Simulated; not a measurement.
# CO on Pt (110)

Aim: for Pt, prepare the clean (110) slab, then find where and how strongly CO adsorbs.

Computed with an electronic-structure code (DFT PBE+D3(BJ), scalar-relativistic, plane waves, PAW, unless a step's input says otherwise).

1 further run of the same task is left out (set aside as unsound or not needed). Runs told in other sessions of the task aren't counted.

## 1. The structure to begin with

Symmetry: Fm-3m, No. 225, cubic system. Conventional cell: a = 3.929 Å, b = 3.929 Å, c = 3.929 Å, α = 90.00°, β = 90.00°, γ = 90.00°. Around Pt (site symmetry m-3m) lie 12 Pt at 2.78 Å.

As a file:

```xyz
1
Lattice="0.0000 1.9643 1.9643 1.9643 0.0000 1.9643 1.9643 1.9643 0.0000" Properties=species:S:1:pos:R:3 pbc="T T T"
Pt    0.0000    0.0000    0.0000
```

This cell was relaxed beforehand with the same method: volume 15.16 Å³/atom, gap on the mesh none (metal).

## 2. Cutting the slab

Miller indices refer to the conventional cell of the relaxed bulk, Fm-3m (No. 225): a = 3.929 Å, b = 3.929 Å, c = 3.929 Å, α = 90.00°, β = 90.00°, γ = 90.00°.

A (110) slab, 6.9 Å thick as cut, with 17 Å of vacuum, in a 2×2 surface cell; its outer planes are Pt (top) and Pt (bottom).

The slab as cut. Its planes from the bottom up:

| plane | atoms per cell | height over the lowest (Å) |
| --- | --- | --- |
| 1 | Pt4 | 0.00 |
| 2 | Pt4 | 1.39 |
| 3 | Pt4 | 2.78 |
| 4 | Pt4 | 4.17 |
| 5 | Pt4 | 5.56 |
| 6 | Pt4 | 6.94 |

## 3. Relaxing the clean slab

Contents of input.yaml:

```yaml
crystal:
  lattice:
    - [5.5558884578, 0.0, 0.0]
    - [0.0, 7.8572128081, 0.0]
    - [0.0, 0.0, 23.9448605723]
  atoms:
    - { symbol: Pt, position: [0.25, 0.25, 0.3549822299] }
    - { symbol: Pt, position: [0.25, 0.75, 0.3549822299] }
    - { symbol: Pt, position: [0.75, 0.25, 0.3549822299] }
    - { symbol: Pt, position: [0.75, 0.75, 0.3549822299] }
    - { symbol: Pt, position: [0.5, 0.5, 0.4129893379] }
    - { symbol: Pt, position: [0.5, 0.0, 0.4129893379] }
    - { symbol: Pt, position: [0.0, 0.5, 0.4129893379] }
    - { symbol: Pt, position: [0.0, 0.0, 0.4129893379] }
    - { symbol: Pt, position: [0.75, 0.75, 0.470996446] }
    - { symbol: Pt, position: [0.75, 0.25, 0.470996446] }
    - { symbol: Pt, position: [0.25, 0.75, 0.470996446] }
    - { symbol: Pt, position: [0.25, 0.25, 0.470996446] }
    - { symbol: Pt, position: [0.0, 0.0, 0.529003554] }
    - { symbol: Pt, position: [0.0, 0.5, 0.529003554] }
    - { symbol: Pt, position: [0.5, 0.0, 0.529003554] }
    - { symbol: Pt, position: [0.5, 0.5, 0.529003554] }
    - { symbol: Pt, position: [0.25, 0.25, 0.5870106621] }
    - { symbol: Pt, position: [0.25, 0.75, 0.5870106621] }
    - { symbol: Pt, position: [0.75, 0.25, 0.5870106621] }
    - { symbol: Pt, position: [0.75, 0.75, 0.5870106621] }
    - { symbol: Pt, position: [0.5, 0.5, 0.6450177701] }
    - { symbol: Pt, position: [0.5, 0.0, 0.6450177701] }
    - { symbol: Pt, position: [0.0, 0.5, 0.6450177701] }
    - { symbol: Pt, position: [0.0, 0.0, 0.6450177701] }
basis:
  ecutwfc: 420
kpoints:
  mp_grid: { grid: [5, 4, 1] }
hamiltonian:
  xc: pbe
  dispersion: d3bj
scf:
  occupations: { method: gaussian, width: 0.1 }
output:
  forces: true
  eigenvalues: true
relax:
  adjacent_minimum: "off"
  f_tol: 0.03
  max_steps: 70
  constraints: [{ sites: [0, 1, 2, 3, 4, 5, 6, 7, 8, 9, 10, 11] }]
efield:
  axis: 3
  dipole_correction: true
```

Run with:

```sh
$ dft run input.yaml --threads 8 --pin off --max-ram 22528MiB --backend cpu --events-out ev --progress --plain --runs-dir out
```

Output:

```text
Warning: RAYON_NUM_THREADS=8 ignored (pool sized by the plan → 8); use --threads N
Engine: dft, x86_64-unknown-linux-gnu
Pseudopotentials: kind: paw
Pseudopotential: Pt, paw, valence charge 18, recommended cutoff 420 eV (normal), Pt.paw
Functional definition: PBE
  parameter kappa = 0.804
  parameter beta = 0.06672455060314922
  exchange = pbe_x(kappa = kappa, mu = beta*pi^2/3)
  correlation = pbe_c(beta = beta)
Crystal: 24 atoms, lattice volume = 1045.284 Å³
Basis set: ecut = 420 eV, 20397 PW (Γ), exchange–correlation on 80×108×324 points (8 copies of the dense FFT grid, shifted against one another)
Bands: 260, of which v1, the nominal top of the filled ones, is band 216 counted from 1 (215 counted from 0)
Symmetry: 16 space group operations
k-points: 9 of 20
Non-local potential: Pt, projectors of the file, l = 0: 3, l = 1: 2, l = 2: 2, l = 3: 1
PAW form: soft (Blöchl's): semilocal exchange-correlation on the pseudo side does not see the compensation charge
PAW one-centre angular grid: Pt, 590 points (default); XC on 64 Gauss nodes
Initial density: superposition of atomic densities (neutral atoms: chi_scale 0, normalization atom), corrected by the library's trained network
Initial wavefunctions: pseudopotential atomic-orbital guess
Functional: x = pbe(κ = 0.804, μ = 0.2195149727645171), c = pbe(β = 0.06672455060314922)
SCF iter   1: F=—  HF=-300555.134860 eV  |F-HF|=—  |Δ(HF+E_count)|=         —  Δρ=1.31e-2  dr2=1.25e1  ethr=1.77e-3  p=0.000 e·Å  D=3.59e-13 V/Å  ΔV_dip=-0.00 eV  dr2_dipole=1.97e-7  V_vac-E_F(+/−)=4.98/4.98 eV  ⟨swp⟩=7.1  Hψ=9382  notcnv=0  defer=100
efield: sawtooth ramp at fractional position 0.9500 (placed from the atoms, in the widest stretch of the axis that holds none; the zero of the levels goes with the place), width 0.1000; the density the first Hamiltonian is built on has a dipole p = 0.000 e·Å; the dipole correction subtracts the counter field D = 3.59e-13 V/Å, which shifts the + side's vacuum level by -0.00 eV against the − side's; the planar-averaged density in the ramp window peaks in size at 6.3e-6 e/Å³
preconditioner: auto → LDOS  [metal: Δε(μ)=0.014 eV  Ē_g=6.970 eV  σ=0.100 eV  W_gap=0.08  n_scr=212 (ndim 8)  ℏωp=17.8 eV  f_vac=0.585  D(μ)=47.80/eV (n_scr^D=446)  β→1.0]
SCF iter   2: F=—  HF=-300554.807326 eV  |F-HF|=—  |Δ(HF+E_count)|=   3.28e-1  Δρ=7.92e-3  dr2=8.99e-1  ethr=1.77e-3  p=0.000 e·Å  D=6.93e-5 V/Å  ΔV_dip=-0.00 eV  dr2_dipole=9.29e-6  V_vac-E_F(+/−)=5.45/5.45 eV  ⟨swp⟩=2.0  Hψ=2777  notcnv=0  defer=258
SCF iter   3: F=—  HF=-300554.757065 eV  |F-HF|=—  |Δ(HF+E_count)|=   5.03e-2  Δρ=3.19e-3  dr2=5.95e-1  ethr=2.08e-4  p=-0.000 e·Å  D=-3.86e-5 V/Å  ΔV_dip=0.00 eV  dr2_dipole=7.48e-6  V_vac-E_F(+/−)=5.34/5.34 eV  ⟨swp⟩=2.0  Hψ=3177  notcnv=0  defer=265
SCF iter   4: F=—  HF=-300554.735983 eV  |F-HF|=—  |Δ(HF+E_count)|=   2.11e-2  Δρ=1.08e-3  dr2=2.68e-2  ethr=1.38e-4  p=0.000 e·Å  D=1.33e-5 V/Å  ΔV_dip=-0.00 eV  dr2_dipole=2.86e-8  V_vac-E_F(+/−)=5.43/5.43 eV  ⟨swp⟩=2.0  Hψ=2399  notcnv=0  defer=265
SCF iter   5: F=—  HF=-300554.738623 eV  |F-HF|=—  |Δ(HF+E_count)|=   2.64e-3  Δρ=4.11e-4  dr2=3.17e-3  ethr=6.19e-6  p=0.000 e·Å  D=4.01e-7 V/Å  ΔV_dip=-0.00 eV  dr2_dipole=5.99e-9  V_vac-E_F(+/−)=5.42/5.42 eV  ⟨swp⟩=2.0  Hψ=3124  notcnv=0  defer=255
SCF iter   6: F=—  HF=-300554.740263 eV  |F-HF|=—  |Δ(HF+E_count)|=   1.64e-3  Δρ=2.00e-4  dr2=1.12e-3  ethr=7.33e-7  p=0.000 e·Å  D=5.22e-7 V/Å  ΔV_dip=-0.00 eV  dr2_dipole=1.73e-8  V_vac-E_F(+/−)=5.41/5.41 eV  ⟨swp⟩=2.0  Hψ=3188  notcnv=0  defer=234
SCF iter   7: F=—  HF=-300554.740217 eV  |F-HF|=—  |Δ(HF+E_count)|=   4.61e-5  Δρ=1.17e-4  dr2=3.02e-4  ethr=2.60e-7  p=0.000 e·Å  D=3.12e-7 V/Å  ΔV_dip=-0.00 eV  dr2_dipole=7.11e-9  V_vac-E_F(+/−)=5.41/5.41 eV  ⟨swp⟩=1.7  Hψ=2350  notcnv=0  defer=234
SCF iter   8: F=—  HF=-300554.740230 eV  |F-HF|=—  |Δ(HF+E_count)|=   1.29e-5  Δρ=3.16e-5  dr2=2.52e-5  ethr=7.00e-8  p=-0.000 e·Å  D=-3.23e-8 V/Å  ΔV_dip=0.00 eV  dr2_dipole=7.11e-10  V_vac-E_F(+/−)=5.41/5.41 eV  ⟨swp⟩=2.0  Hψ=3111  notcnv=0  defer=234
SCF iter   9: F=-300554.740227 eV  HF=-300554.740229 eV  |F-HF|=1.10e-6  |Δ(HF+E_count)|=   1.03e-6  Δρ=1.27e-5  dr2=2.33e-6  ethr=5.21e-9  p=0.000 e·Å  D=7.32e-8 V/Å  ΔV_dip=-0.00 eV  dr2_dipole=5.70e-10  V_vac-E_F(+/−)=5.41/5.41 eV  ⟨swp⟩=15.9  Hψ=11377  notcnv=0
SCF 1 converged in 9 iterations: F = -300554.740227 eV  dr2 = 2.33e-6
relax step   1: F+E_penalty+E_count = -300554.74022748 eV  Δ(F+E_penalty+E_count) = +0.000e0 eV  max|allowed force component| = 8.723e-1 eV/Å  Δτ_max = 0.0000 Å  (9 SCF iters, dr2 threshold 2.25e-5 eV, accepted)
[... 14 lines left out ...]
relax step   2: F+E_penalty+E_count = -300554.91516926 eV  Δ(F+E_penalty+E_count) = -1.749e-1 eV  max|allowed force component| = 4.579e-1 eV/Å  Δτ_max = 0.1393 Å  (9 SCF iters, dr2 threshold 4.76e-5 eV, accepted)
[... 12 lines left out ...]
relax step   3: F+E_penalty+E_count = -300554.98428488 eV  Δ(F+E_penalty+E_count) = -6.912e-2 eV  max|allowed force component| = 6.131e-2 eV/Å  Δτ_max = 0.0390 Å  (8 SCF iters, dr2 threshold 1.31e-5 eV, accepted)
[... 12 lines left out ...]
relax step   4: F+E_penalty+E_count = -300554.98592451 eV  Δ(F+E_penalty+E_count) = -1.640e-3 eV  max|allowed force component| = 3.580e-3 eV/Å  Δτ_max = 0.0089 Å  (9 SCF iters, accepted)
SCF converged after 9 iterations
Free energy (F): -300554.985925 eV
Harris-Foulkes:  -300554.985924 eV  (|F-HF|=7.05e-8)
Internal energy: -300554.723435 eV  (E = F + TS)
E sigma→0 (E₀):  -300554.854680 eV
Entropy (-TS):   -0.262489 eV (-10.937 meV/atom)
Fermi energy:    4.517114 eV
Dipole field:    D = 0.001854 V/Å  (p = 0.010708 e·Å, saw-weighted, corrected)
Work function:   Φ+ = 5.3831 eV   Φ− = 5.4275 eV
Levels:          The Fermi level and band energies are counted from a zero that moves with the ramp; work functions are not
--- Per-component energies (eV) ---
  E_band       = -11059.505896
  E_kinetic    = 15286.328435
  E_local      = -695681.153230  (includes V_loc(G=0)·N_el)
  E_nonlocal   = 4806.038466
  E_hartree    = 339350.775852
  E_xc         = -6265.518045
  E_vxc        = -7243.771898  (∫ρ·V_xc dr)
  E_paw        = -226898.897715  (= ΣΔE_a)
  E_vpaw       = -6928.478888  (= ΣTr[D̂ρ^β])
  E_aug_tail   = 0.004777  (compensation charges beyond the density's cutoff)
  E_efield     = 0.000010  (sawtooth field / dipole correction)
  E_vefield    = -0.003848  (∫n·V_field dr)
  E_ewald      = 268860.960190
  E_disp       = -13.262175  (pairwise vdW)
  E_smearing   = -0.262489  (= −TS)
  E_closure    = -0.000000  (closes the sum)
  Σ components = -300554.985925   (vs F -300554.985925, Δ=0.00e0)
--- Forces (eV/Å), atoms counted from 1 ---
  atom   1  Pt     0.00000000     0.00000000     0.56682658
  atom   2  Pt     0.00000000     0.00000000     0.56682658
  atom   3  Pt    -0.00000000     0.00000000     0.56682658
  atom   4  Pt    -0.00000000     0.00000000     0.56682658
  atom   5  Pt     0.00000000    -0.00000000    -0.82034334
  atom   6  Pt     0.00000000    -0.00000000    -0.82034334
  atom   7  Pt     0.00000000    -0.00000000    -0.82034334
  atom   8  Pt    -0.00000000    -0.00000000    -0.82034334
  atom   9  Pt     0.00000000     0.00000000     0.25907911
  atom  10  Pt    -0.00000000     0.00000000     0.25907911
  atom  11  Pt    -0.00000000     0.00000000     0.25907911
  atom  12  Pt     0.00000000     0.00000000     0.25907911
  atom  13  Pt     0.00000000    -0.00000000    -0.00339086
  atom  14  Pt     0.00000000    -0.00000000    -0.00339086
  atom  15  Pt     0.00000000    -0.00000000    -0.00339086
  atom  16  Pt     0.00000000    -0.00000000    -0.00339086
  atom  17  Pt     0.00000000     0.00000000     0.00140150
  atom  18  Pt     0.00000000     0.00000000     0.00140150
  atom  19  Pt     0.00000000     0.00000000     0.00140150
  atom  20  Pt     0.00000000     0.00000000     0.00140150
  atom  21  Pt     0.00000000    -0.00000000    -0.00357951
  atom  22  Pt    -0.00000000    -0.00000000    -0.00357951
  atom  23  Pt     0.00000000    -0.00000000    -0.00357951
  atom  24  Pt     0.00000000    -0.00000000    -0.00357951
  max |Σ_I F_I| component: 2.61e-5 eV/Å
--- Band table (eV; the first three rows and the last of 9) ---
  k-point 0: bands = ["-93.9198", "-93.9118", "-93.9011", "-93.9010", "-93.8971", "-93.8941", "-93.8863", "-93.8863", "-93.8688", "-93.8654", "-93.8628", "-93.8619", "-93.8580", "-93.8580", "-93.8520", "-93.8519", "-93.2154", "-93.2150", "-93.2044", "-93.2044", "-93.0049", "-93.0048", "-92.9940", "-92.9940", "-48.3692", "-48.3582", "-48.3306", "-48.3154", "-48.3146", "-48.3113", "-48.2897", "-48.2784", "-48.2752", "-48.2663", "-48.2512", "-48.2110", "-48.1918", "-48.1851", "-48.1577", "-48.1438", "-48.1435", "-48.1314", "-48.1235", "-48.1101", "-48.1007", "-48.0982", "-48.0959", "-48.0881", "-48.0838", "-48.0835", "-48.0706", "-48.0462", "-48.0411", "-48.0400", "-48.0306", "-48.0274", "-48.0261", "-48.0195", "-48.0169", "-48.0023", "-47.9963", "-47.9887", "-47.9736", "-47.9699", "-47.9693", "-47.9682", "-47.9622", "-47.9614", "-47.9499", "-47.9473", "-47.9261", "-47.9234", "-47.6952", "-47.6844", "-47.5210", "-47.5152", "-47.4822", "-47.4747", "-47.4657", "-47.4617", "-47.4511", "-47.4454", "-47.2876", "-47.2850", "-47.2691", "-47.2572", "-47.2500", "-47.2433", "-47.2305", "-47.2253", "-47.2166", "-47.2105", "-47.0773", "-47.0716", "-47.0571", "-47.0537", "-4.9020", "-3.3678", "-2.5443", "-2.5225", "-2.3655", "-2.3115", "-2.1590", "-2.1085", "-2.0443", "-2.0369", "-1.9415", "-1.6712", "-1.5992", "-1.5453", "-1.4567", "-1.3955", "-1.3598", "-1.2066", "-1.1817", "-1.0953", "-0.9827", "-0.8872", "-0.8379", "-0.7130", "-0.7127", "-0.6073", "-0.5070", "-0.3822", "-0.2124", "-0.1641", "0.0131", "0.0310", "0.0932", "0.1736", "0.1853", "0.2472", "0.2674", "0.3347", "0.5513", "0.5884", "0.5979", "0.6565", "0.6819", "0.6825", "0.6828", "0.7884", "0.8049", "0.8896", "0.8932", "0.9139", "0.9385", "0.9585", "1.0194", "1.0243", "1.0705", "1.1547", "1.1955", "1.2500", "1.3059", "1.3737", "1.4005", "1.4161", "1.6382", "1.6441", "1.7492", "1.7612", "1.8585", "1.9595", "1.9795", "1.9800", "2.0208", "2.0976", "2.2501", "2.3480", "2.3970", "2.4507", "2.4740", "2.5958", "2.5984", "2.6161", "2.6290", "2.8645", "2.8798", "2.9466", "3.0345", "3.1189", "3.1540", "3.1591", "3.1764", "3.3277", "3.3590", "3.3789", "3.6123", "3.6479", "3.7295", "3.7390", "3.8116", "3.8322", "3.8346", "3.9165", "4.0193", "4.0861", "4.1549", "4.2066", "4.2658", "4.2770", "4.2829", "4.3101", "4.3313", "4.4062", "4.4427", "4.4857", "4.4948", "4.5046", "4.5128", "4.5312", "4.5406", "4.6192", "4.6252", "4.6796", "4.6875", "4.7124", "4.7729", "4.8100", "4.8206", "4.8945", "4.9363", "4.9891", "5.0021", "5.3243", "5.7194", "5.7293", "6.5085", "6.5321", "6.7526", "6.8943", "6.9248", "6.9644", "6.9694", "7.0365", "7.5733", "7.8693", "8.4092", "8.4410", "9.4472", "9.7903", "9.9442", "10.0539", "10.1719", "10.1824", "10.2821", "10.3290", "10.6862", "10.7396", "10.7550", "10.7762", "10.7950", "11.1336", "11.2783", "11.3079", "11.3180", "12.0357", "12.0644", "12.3614"]
[... 3 lines left out ...]
--- Relaxed structure (4 steps of the walk, 4 accepted, 0 SCFs on fresh bases) ---
  F+E_penalty+E_count = -300554.98592451 eV   max|allowed force component| = 3.580e-3 eV/Å
  atoms:
    - { symbol: Pt, position: [0.25, 0.24999999999999997, 0.3549822299] }
    - { symbol: Pt, position: [0.25, 0.7499999999999999, 0.3549822299] }
    - { symbol: Pt, position: [0.75, 0.24999999999999997, 0.3549822299] }
    - { symbol: Pt, position: [0.75, 0.7499999999999999, 0.3549822299] }
    - { symbol: Pt, position: [0.5, 0.49999999999999994, 0.4129893379] }
    - { symbol: Pt, position: [0.5, 0.0, 0.4129893379] }
    - { symbol: Pt, position: [0.0, 0.49999999999999994, 0.4129893379] }
    - { symbol: Pt, position: [0.0, 0.0, 0.4129893379] }
    - { symbol: Pt, position: [0.75, 0.7499999999999999, 0.470996446] }
    - { symbol: Pt, position: [0.75, 0.24999999999999997, 0.470996446] }
    - { symbol: Pt, position: [0.25, 0.7499999999999999, 0.470996446] }
    - { symbol: Pt, position: [0.25, 0.24999999999999997, 0.470996446] }
    - { symbol: Pt, position: [-1.9498872267619198e-35, -1.817057346762729e-20, 0.5288961440280446] }
    - { symbol: Pt, position: [-1.148266922426464e-34, 0.49999999999999994, 0.5288961440280446] }
    - { symbol: Pt, position: [0.5, -1.817057346762729e-20, 0.5288961440280446] }
    - { symbol: Pt, position: [0.5, 0.49999999999999994, 0.5288961440280446] }
    - { symbol: Pt, position: [0.25, 0.24999999999999997, 0.5910690487981816] }
    - { symbol: Pt, position: [0.25, 0.7499999999999999, 0.5910690487981816] }
    - { symbol: Pt, position: [0.75, 0.24999999999999997, 0.5910690487981816] }
    - { symbol: Pt, position: [0.75, 0.7499999999999999, 0.5910690487981816] }
    - { symbol: Pt, position: [0.5, 0.49999999999999994, 0.6422771425729286] }
    - { symbol: Pt, position: [0.5, -4.636326862531705e-19, 0.6422771425729286] }
    - { symbol: Pt, position: [2.079879708546048e-34, 0.49999999999999994, 0.6422771425729286] }
    - { symbol: Pt, position: [2.946496253773568e-34, -4.636326862531705e-19, 0.6422771425729286] }
```

Run time: 58 s. Hardware: 8 threads of AMD EPYC 9R45 (Zen 5), shared host; peak memory 8.4 GiB.

The steps of the relaxation:

| step | energy from step 1 (eV/cell) | largest force component (eV/Å) |
| --- | --- | --- |
| 1 | 0.0000 | 0.8723 |
| 2 | -0.1749 | 0.4579 |
| 3 | -0.2441 | 0.0613 |
| 4 | -0.2457 | 0.0036 |

Step 1 is the start.

The cell repeats along c, and a dipole correction in the vacuum removes the field between the copies.

Atoms 1, 2, 3, 4, 5, 6, 7, 8, 9, 10, 11, 12 (counted from 1; the input counts from 0) are held at their places.

From the log: work function 5.38 eV (top face), 5.43 eV (bottom face); dipole along +c 0.011 e·Å per cell.

Plane-averaged electrostatic potential energy of an electron across the slab, counted from the Fermi level:

z (Å), V (eV) and a bar:
```
     2.66       5.43 ##############################
     2.96       5.43 ##############################
     3.55       5.43 ##############################
     3.84       5.43 ##############################
     4.14       5.43 ##############################
     4.43       5.43 ##############################
     5.03       5.42 ##############################
     5.32       5.42 ##############################
     5.62       5.41 ##############################
     6.21       5.35 ##############################
     6.50       5.25 ##############################
     6.80       5.03 #############################
     7.09       4.52 #############################
     7.69       0.12 ######################
     7.98      -6.06 #############
     8.28     -11.42 #####
     8.87     -11.23 #####
     9.16      -9.44 ########
     9.46     -11.00 #####
     9.76     -13.68 #
    10.35     -11.08 #####
    10.64     -10.04 #######
    10.94     -12.21 ###
    11.53     -13.08 ##
    11.82     -10.48 ######
    12.12     -10.46 ######
    12.42     -12.99 ##
    13.01     -11.57 ####
    13.30      -8.31 #########
    13.60      -9.07 ########
    14.19     -14.44 
    14.49     -13.58 #
    14.78     -13.00 ##
    15.08     -13.39 ##
    15.67     -10.76 ######
    15.96      -4.73 ###############
    16.26       1.09 #######################
    16.85       4.63 #############################
    17.15       5.05 #############################
    17.44       5.24 ##############################
    17.74       5.32 ##############################
    18.33       5.37 ##############################
    18.62       5.38 ##############################
    18.92       5.38 ##############################
    19.51       5.38 ##############################
    19.81       5.38 ##############################
    20.10       5.38 ##############################
    20.40       5.38 ##############################
    20.99       5.38 ##############################
    21.28       5.38 ##############################
```

(Part 1 of 4 ends here.)
